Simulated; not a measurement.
# Re: stress in a strained cell

Aim: deform Re (zz strain of +3 %) and compute stress, forces and field gradients with LAPW, PAW and all-electron datasets made for the crystal.

Program: an electronic-structure code. Level of theory: DFT LDA, scalar-relativistic. These are calculated values, not measurements.

**1. The starting structure**

Symmetry: Fm-3m, No. 225, cubic system. The conventional cell has a = 3.950 Å, b = 3.950 Å, c = 3.950 Å, α = 90.00°, β = 90.00°, γ = 90.00°. Re (site symmetry m-3m) has 12 Re at 2.79 Å as nearest neighbours.

Structure file:

```cif
data_structure
_symmetry_space_group_name_H-M 'P 1'
_symmetry_Int_Tables_number 1
_cell_length_a 2.7931
_cell_length_b 2.7931
_cell_length_c 2.7931
_cell_angle_alpha 60.000
_cell_angle_beta 60.000
_cell_angle_gamma 60.000
_cell_volume 15.41
loop_
_atom_site_label
_atom_site_type_symbol
_atom_site_fract_x
_atom_site_fract_y
_atom_site_fract_z
_atom_site_occupancy
Re1 Re 0.00000 0.00000 0.00000 1
```

**2. After the deformation**

Space group Fm-3m before, I4/mmm after.

**3. All-electron LAPW**

input.yaml

```yaml
crystal:
  lattice:
    - [0.0, 1.975, 2.03425]
    - [1.975, 0.0, 2.03425]
    - [1.975, 1.975, 0.0]
  atoms:
    - { symbol: Re, position: [0.0, 0.0, 0.0] }
kpoints:
  mp_grid: { grid: [14, 14, 14] }
  band_path:
    path:
      - [0.0, 0.0, 0.0]
      - [0.0, 0.5, 0.5]
      - [0.25, 0.75, 0.5]
      - [0.0, 0.5, 0.0]
      - [0.0, 0.0, 0.0]
      - [0.5, 0.5, 0.0]
      - [0.3678244886, 0.6321755114, 0.0]
      - [-0.3678244886, 0.3678244886, 0.0]
      - [0.0, 0.0, 0.0]
    npoints: 5
scf:
  occupations: { method: fermi_dirac, width: 0.03 }
hamiltonian:
  xc: lda
  pseudopotentials: { kind: all_electron, lapw: { basis_error: 0.001 } }
output:
  forces: true
  stress: true
  eigenvalues: true
```

Started as:

```console
$ dft run input.yaml --threads 1 --pin off --max-ram 3072MiB --backend cpu --events-out ev --progress --plain --runs-dir out
```

Output, cut to the lines that bear on the results:

```text
LAPW: plane waves up to 8.373 Å⁻¹, error target 1.0e-3 eV per atom; small_component_spin mean_spin; Re in spheres of 1.397 Å, 39 of its electrons in bands, Dirac shells []
[...]
Pseudopotentials: kind: all_electron
Pseudopotential: Re, LAPW, valence charge 39, Koelling and Harmon's equation, gaussian nucleus
Functional definition: SPW92
[...]
Crystal: 1 atoms, lattice volume = 15.870 Å³
Basis set: ecut = 267.131756270043 eV, 169 PW (Γ), FFT grids on a1−a2, a2, a3, exchange–correlation at level 2
Bands: 24, of which v1, the nominal top of the filled ones, is band 20 counted from 1 (19 counted from 0)
Symmetry: 16 space group operations
Space group: I4/mmm (ITA 139), of the structure as read, at distance tolerance 2.5e-5 Å
k-points: 244 of 2744
[...]
SCF iter   1: F=—  HF=-453892.700324 eV  |F-HF|=—  |Δ(HF+E_count)|=         —  Δρ=3.02e-2  dr2=7.22e-2  ethr=1.84e-4  ⟨swp⟩=3.0  Hψ=37040  notcnv=0
[...]
the basis was enlarged: its passes take 329.6 KiB over the memory plan, 1 of 1 planned eigensolver slots
[...]
SCF iter   8: F=-453892.470661 eV  HF=-453892.470661 eV  |F-HF|=4.70e-8  |Δ(HF+E_count)|=   2.71e-7  Δρ=2.30e-5  dr2=7.31e-8  ethr=2.83e-9  ⟨swp⟩=2.0  Hψ=17001  notcnv=0
[...]
NSCF: frozen V_eff on 41 k-points
SCF converged after 8 iterations
Free energy (F): -453892.470661 eV
[...]
E sigma→0 (E₀):  -453892.468765 eV
Entropy (-TS):   -0.003791 eV (-3.791 meV/atom)
Fermi energy:    28.168467 eV
[...]
--- Forces (eV/Å), atoms counted from 1 ---
  atom   1  Re     0.00000000     0.00000000     0.00000000
[...]
--- Stress (GPa, compression-positive) ---
      -29.580012       0.000000       0.000000
        0.000000     -29.580012      -0.000000
        0.000000      -0.000000     -35.884070
  P = ⅓ Tr σ = -31.6814 GPa (-316.814 kbar)
--- Band table (eV; the first three rows and the last of 244) ---
  k-point 0: bands = ["-221.2932", "-221.2847", "-221.2742", "-221.2726", "-221.2726", "-51.9082", "-13.2618", "-13.2507", "-13.2507", "-9.1205", "-9.1205", "-9.1162", "-9.1058", "-9.0928", "-9.0879", "-9.0879", "18.5845", "26.1847", "26.5876", "26.5876", "29.0060", "29.5479", "41.3065", "45.8235"]
[...]
```

Wall time 35 s (1 thread of Arm Neoverse V1, shared host); peak memory 0.46 GiB.

This run gives: pressure -31.68 GPa; no gap.

**4. Frozen-core PAW**

input.yaml

```yaml
crystal:
  lattice:
    - [0.0, 1.975, 2.03425]
    - [1.975, 0.0, 2.03425]
    - [1.975, 1.975, 0.0]
  atoms:
    - { symbol: Re, position: [0.0, 0.0, 0.0] }
kpoints:
  mp_grid: { grid: [14, 14, 14] }
scf:
  occupations: { method: fermi_dirac, width: 0.03 }
hamiltonian:
  xc: lda
  pseudopotentials: { kind: paw }
output:
  forces: true
  stress: true
  eigenvalues: true
  efg: { contact_densities: true }
```

Started as:

```console
$ dft run input.yaml --threads 1 --pin off --max-ram 3072MiB --backend cpu --events-out ev --progress --plain --runs-dir out
```

Output, cut to the lines that bear on the results:

```text
Re: output.efg is read without spin–orbit coupling, which moves field gradients at and beside such atoms by some per cent and up to a factor of two; PAW files take it under magnetization.noncollinear and magnetization.spin_orbit
[...]
Pseudopotentials: kind: paw
Pseudopotential: Re, paw, valence charge 15, recommended cutoff 420 eV (normal)
[... 1 set-up line as earlier in the session ...]
[...]
Crystal: 1 atoms, lattice volume = 15.870 Å³
Basis set: ecut = 420 eV, 315 PW (Γ)
Bands: 12, of which v1, the nominal top of the filled ones, is band 8 counted from 1 (7 counted from 0)
[... 2 set-up lines as earlier in the session ...]
k-points: 244 of 2744
[...]
SCF iter   1: F=—  HF=-10607.407513 eV  |F-HF|=—  |Δ(HF+E_count)|=         —  Δρ=8.27e-3  dr2=5.16e-3  ethr=1.77e-3  ⟨swp⟩=5.4  Hψ=16173  notcnv=0
[...]
SCF converged after 6 iterations
Free energy (F): -10607.406511 eV
[...]
E sigma→0 (E₀):  -10607.404615 eV
Entropy (-TS):   -0.003793 eV (-3.793 meV/atom)
Fermi energy:    21.839604 eV
[...]
--- Forces (eV/Å), atoms counted from 1 ---
  atom   1  Re     0.00000000     0.00000000     0.00000000
[...]
--- Stress (GPa, compression-positive) ---
      -29.696086       0.000000       0.000000
        0.000000     -29.696086       0.000000
        0.000000       0.000000     -35.995673
  P = ⅓ Tr σ = -31.7959 GPa (-317.959 kbar)
--- PAW observables at the nuclei: V_zz in 10²¹ V/m², potentials from the cell's mean, atoms counted from 1 ---
  atom   1  Re V_zz =    -2.233768   η = 0.0000   by run symmetry: allowed
            electrostatic potential = -15141.528494 V   contact ρ = 9507402.706811 e/Å³
--- Band table (eV; the first three rows and the last of 244) ---
  k-point 0: bands = ["-58.2383", "-19.5929", "-19.5816", "-19.5816", "12.2602", "19.8562", "20.2591", "20.2591", "22.6767", "23.2184", "34.9809", "39.4978"]
[...]
```

Run time: 4.5 s. Hardware: 1 thread of Arm Neoverse V1, shared host; peak memory 0.35 GiB.

Result: pressure -31.80 GPa; no gap; Vzz Re -2.23 (η = 0.00) (10²¹ V/m²).

**5. Datasets made for this crystal**

Edit input.yaml of step 4 so:

```diff
@@ -13,3 +13,3 @@
   xc: lda
-  pseudopotentials: { kind: paw }
+  pseudopotentials: { kind: all_electron, datasets: crystal }
 output:
```

Started as:

```console
$ dft run input.yaml --threads 1 --pin off --max-ram 3072MiB --backend cpu --events-out ev --progress --plain --runs-dir out
```

Output, cut to the lines that bear on the results:

```text
[...]
Re: output.efg is read without spin–orbit coupling, which moves field gradients at and beside such atoms by some per cent and up to a factor of two; PAW files take it under magnetization.noncollinear and magnetization.spin_orbit
[...]
[... 1 set-up line as earlier in the session ...]
Pseudopotential: Re, paw, valence charge 29, recommended cutoff 260 eV (normal), Koelling and Harmon's equation, gaussian nucleus
[... 1 set-up line as earlier in the session ...]
[...]
Crystal: 1 atoms, lattice volume = 15.870 Å³
Basis set: ecut = 260 eV, 169 PW (Γ)
Bands: 12, of which v1, the nominal top of the filled ones, is band 8 counted from 1 (7 counted from 0)
[... 2 set-up lines as earlier in the session ...]
k-points: 244 of 2744
[...]
Fermi energy:    28.168522 eV
[...]
  The terms above E_closure are by the made datasets' own strengths, without shells solved beside the bands.
--- Forces (eV/Å), atoms counted from 1 ---
  atom   1  Re     0.00000000     0.00000000    -0.00000000
[...]
--- Stress (GPa, compression-positive) ---
      -29.582991       0.000000       0.000000
        0.000000     -29.582991      -0.000000
        0.000000       0.000000     -35.888038
  P = ⅓ Tr σ = -31.6847 GPa (-316.847 kbar)
  It holds what live shells' own plane waves past their cutoff add
--- PAW observables at the nuclei: V_zz in 10²¹ V/m², potentials from the cell's mean, atoms counted from 1 ---
  atom   1  Re V_zz =    -2.210171   η = 0.0000   by run symmetry: allowed
            electrostatic potential = -15135.349061 V   contact ρ = 9502182.820181 e/Å³
--- Band table (eV; the first three rows and the last of 244) ---
  k-point 0: bands = ["-51.9081", "-13.2620", "-13.2504", "-13.2504", "18.5845", "26.1847", "26.5875", "26.5875", "29.0060", "29.5481"]
[...]
```

Wall time 27 s (1 thread of Arm Neoverse V1, shared host); peak memory 0.65 GiB.

This run gives: pressure -31.68 GPa; no gap; Vzz Re -2.21 (η = 0.00) (10²¹ V/m²).

**6. Side by side**

Stress (GPa, compression positive):

| method | xx | yy | zz | yz | xz | xy |
| --- | --- | --- | --- | --- | --- | --- |
| LAPW | -29.58 | -29.58 | -35.88 | 0.00 | 0.00 | 0.00 |
| PAW | -29.70 | -29.70 | -36.00 | 0.00 | 0.00 | 0.00 |
| crystal datasets | -29.58 | -29.58 | -35.89 | 0.00 | 0.00 | 0.00 |

| method | pressure (GPa) | Vzz Re (10²¹ V/m²) | SCF cycles, all passes |
| --- | --- | --- | --- |
| LAPW | -31.68 | – | 8 |
| PAW | -31.80 | -2.23 | 6 |
| crystal datasets | -31.68 | -2.21 | 7 |

**7. Results**

```
                                 quantity                                                 value
                                 pressure  LAPW -31.68, PAW -31.80, crystal datasets -31.68 GPa
largest shear or deviatoric stress (LAPW)                                              4.20 GPa
```

**Reading.** The largest part of the stress beyond the pressure is 4.20 GPa in size, in the zz component. No run of the undeformed cell stands beside it, so the pressure holds what the given cell had before the change. PAW: stress within 0.12 GPa of LAPW. Crystal datasets: stress within 0.01 GPa of LAPW. Spin-orbit coupling is left out, though the cell holds Re; in elements this heavy it can shift bands and gaps by tenths of an eV.
